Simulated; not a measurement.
# NiTe2 (P-3m1): all-electron LAPW single point in Python

The task is an all-electron LAPW single point, for NiTe2 (P-3m1).

The COD entry's cell or inner coordinates are ideal or old and differ from later refinements, so a difference from it is no clean test against experiment.

Computed with an electronic-structure code through its Python package. Level of theory: DFT PBEsol, all-electron LAPW.

### Step 1. Starting point

The structure is trigonal, space group P-3m1 (No. 164). The conventional cell has a = 3.861 Å, b = 3.861 Å, c = 5.297 Å, α = 90.00°, β = 90.00°, γ = 120.00°. Ni (site symmetry -3m) is surrounded by 6 Te at 2.59 Å. Te (site symmetry 3m) is surrounded by 3 Ni at 2.59 Å.

No structure file is read: the coordinates are typed or built in the script.

### Step 2. The script

lapw_nite2.py reads:

```python
"""All-electron LAPW single point of NiTe2."""

import logging
import sys
import warnings

import dft as az

logging.basicConfig(stream=sys.stdout, format="%(levelname)s:%(name)s:%(message)s")
log = logging.getLogger("nite2")
log.setLevel(logging.INFO)

SETTINGS = {
    "functional": "pbesol",
    "kmesh": (10, 10, 6),
    "occupations": "gaussian",
    "sigma": 0.05,
}

warnings.simplefilter("ignore", az.DeckWarning)

crystal = (
    az.Lattice.of((3.861, 0.0, 0.0), (-1.9305, 3.343724, 0.0), (0.0, 0.0, 5.297))
    .atom("Ni", (0.0, 0.0, 0.0))
    .atom("Te", (1 / 3, 2 / 3, 0.25))
    .atom("Te", (2 / 3, 1 / 3, 0.75))
    .moments(Ni=1.0)
)

job = (
    crystal.calculation()
    .functional(SETTINGS["functional"])
    .kpoints(*SETTINGS["kmesh"])
    .occupations(SETTINGS["occupations"], width=SETTINGS["sigma"])
    .spin(az.SpinTreatment.COLLINEAR)
    .pseudopotentials("all_electron", lapw=True)
)
res = job.run(threads=1, pin="off")
r = res.report

log.info(f"free energy      {r['free_energy_ev']:.5f} eV")
log.info(f"per atom         {r['free_energy_ev'] / len(res.lattice.sites):.5f} eV")
log.info(f"SCF iterations   {r['n_iterations']}  (converged: {r['converged']})")

print("site moments (muB):", [round(m, 2) for m in r["site_moments_mub"]])
print("electrons up, down:", [round(n, 3) for n in r["spin_occupation_sums"]])

errors = r["lapw_basis_errors"]
log.info(f"estimated basis error {1000 * errors['total_ev_per_atom']:.3f} meV/atom, target {1000 * errors['basis_error_target_ev_per_atom']:.3f}")
for sphere in errors["spheres"]:
    log.info(f"  {sphere['species']:2s} muffin-tin radius {sphere['muffin_tin_radius_ang']:.3f} A, core shells {sphere['core_shells']}")
```

### Step 3. Running it

The run is started by

```
$ python lapw_nite2.py
```

What it wrote:

```text
RunWarning: the starting moments were not kept: the SCF closed with an absolute magnetisation of 1.5e-6 μB, where they sum to 1 μB in size (1 site). That is at most 0.1 of that sum. Measured as dr2_m measures the in/out step, that magnetisation stands 9.2e-14 eV from none, at or under the dr2_threshold of 1.0e-7 eV: it is no larger than a step whose dr2_m would equal this threshold. The system [...]
INFO:nite2:free energy      -410960.76963 eV
INFO:nite2:per atom         -136986.92321 eV
INFO:nite2:SCF iterations   14  (converged: True)
site moments (muB): [0.0, 0.0, 0.0]
electrons up, down: [33.0, 33.0]
INFO:nite2:estimated basis error 0.099 meV/atom, target 0.250
INFO:nite2:  Ni muffin-tin radius 1.276 A, core shells 3
INFO:nite2:  Te muffin-tin radius 1.317 A, core shells 6
```

(Warnings from the package without file and line, shortened.)

It took 3 min on 1 thread of Arm Neoverse V1, shared host; peak memory 1.2 GiB.

### Step 4. The run's own record

From the engine's report, whether the script printed it or not:

```tsv
item	value
SCF cycles in all	14
k-points solved	72
plane waves	945
bands	41
valence electrons	66
free energy (eV)	-410960.76963
Fermi level (eV)	14.137
```

### Step 5. The command-line twin

The engine's input of that run, saved to a file, gives the whole log.

input.yaml reads:

```yaml
crystal:
  lattice:
    - [3.861, 0.0, 0.0]
    - [-1.9305, 3.343724, 0.0]
    - [0.0, 0.0, 5.297]
  atoms:
    - { symbol: Ni, position: [0.0, 0.0, 0.0] }
    - { symbol: Te, position: [0.3333333333333, 0.6666666666667, 0.25] }
    - { symbol: Te, position: [0.6666666666667, 0.3333333333333, 0.75] }
kpoints:
  mp_grid: { grid: [10, 10, 6] }
hamiltonian:
  xc: pbesol
  pseudopotentials: { kind: all_electron, lapw: {} }
magnetization:
  spin_polarized: true
  per_species: { Ni: 1.0 }
scf:
  occupations: { method: gaussian, width: 0.05 }
```

The run is started by

```
$ dft run input.yaml --threads 1 --pin off --max-ram 3072MiB --backend cpu --events-out ev --progress --plain --runs-dir out
```

What it wrote (excerpt; [...] marks lines left out):

```text
Warning: RAYON_NUM_THREADS=1 ignored (pool sized by the plan → 1); use --threads N
LAPW: plane waves up to 9.426 Å⁻¹, error target 2.5e-4 eV per atom; small_component_spin mean_spin; Ni in spheres of 1.276 Å, 18 of its electrons in bands, Dirac shells []; Te in spheres of 1.317 Å, 24 of its electrons in bands, Dirac shells [] (how accurate: [...]
Pseudopotentials: kind: all_electron
Pseudopotential: Ni, LAPW, valence charge 18, lapw/all_electron/scalar/gaussian/Ni, Koelling and Harmon's equation, gaussian nucleus
Pseudopotential: Te, LAPW, valence charge 24, lapw/all_electron/scalar/gaussian/Te, Koelling and Harmon's equation, gaussian nucleus
Functional definition: PBEsol
[...]
Crystal: 3 atoms, lattice volume = 68.385 Å³
Basis set: ecut = 338.48915900551964 eV, 945 PW (Γ), exchange–correlation at level 2
Bands: 41, of which v1, the nominal top of the filled ones, is band 33 counted from 1 (32 counted from 0)
Symmetry: 12 space group operations
Space group: P-3m1 (ITA 164), of the structure as read, at distance tolerance 4.1e-5 Å
[...]
the basis was enlarged: its passes take 1.9 MiB over the memory plan, 2 of 2 planned eigensolver slots
[...]
SCF iter  14: F=-410960.769626 eV  HF=-410960.769627 eV  |F-HF|=1.66e-8  |Δ(HF+E_count)|=  5.82e-10  Δρ=9.66e-7 (↑9.66e-7 ↓9.61e-7)  dr2=5.63e-9  dr2_m=9.11e-13  M=0.000 μB ∫|m|=0.000 μB  ethr=1.16e-11  ⟨swp⟩=2.0  Hψ=16172  notcnv=0
[...]
WARN: the starting moments were not kept: the SCF closed with an absolute magnetisation of 1.5e-6 μB, where they sum to 1 μB in size (1 site). That is at most 0.1 of that sum. Measured as dr2_m measures the in/out step, that magnetisation stands 9.2e-14 eV from none, at or under the [...]
SCF converged after 14 iterations
Magnetization: 0.0000 μB (33.0000 up, 33.0000 down)
Absolute magnetization: 0.0000 μB (∫|ρ↑−ρ↓|)
Spin contamination: 0.0000 ħ² per cell (⟨S²⟩ above its minimum at these occupations)
Per-site moments (μB) at R_I (Å): [(2.516870996061016e-7, 1.2759880585558698), (2.822401796720442e-7, 1.3168375694601775), (2.822401796720442e-7, 1.3168375694601775)]
Free energy (F): -410960.769626 eV
[...]
E sigma→0 (E₀):  -410960.768531 eV
Entropy (-TS):   -0.002191 eV (-0.730 meV/atom)
Fermi energy:    14.137112 eV
[...]
```

Run time: 3 min. Hardware: 1 thread of Arm Neoverse V1, shared host; peak memory 1.1 GiB.

Script and command line differ by 0.000 meV in the energy.

### Step 6. Outcome

| quantity | value |
| --- | --- |
| free energy | -410960.7696 eV (-136986.9232 eV/atom) |
| gap on the mesh | none |
| moment, net / absolute | 0.00 / 0.00 μB per cell |

In words: The mesh shows no gap. The starting moments died away: the state reached is non-magnetic. Notes:
- All-electron totals depend on functional, relativistic treatment and basis; only differences at equal settings carry meaning.
- The SCF didn't keep the moments it started from (some shrank, vanished or turned); what is printed is the state reached.
- Of the deposited cell: the entry's cell lengths or inner coordinates differ somewhat from later room-temperature determinations.
- The script silences the warnings on its input, which a real study should read. The starting moments were not kept in at least one run, so it stands on a weaker or other magnetic state than the one typed.
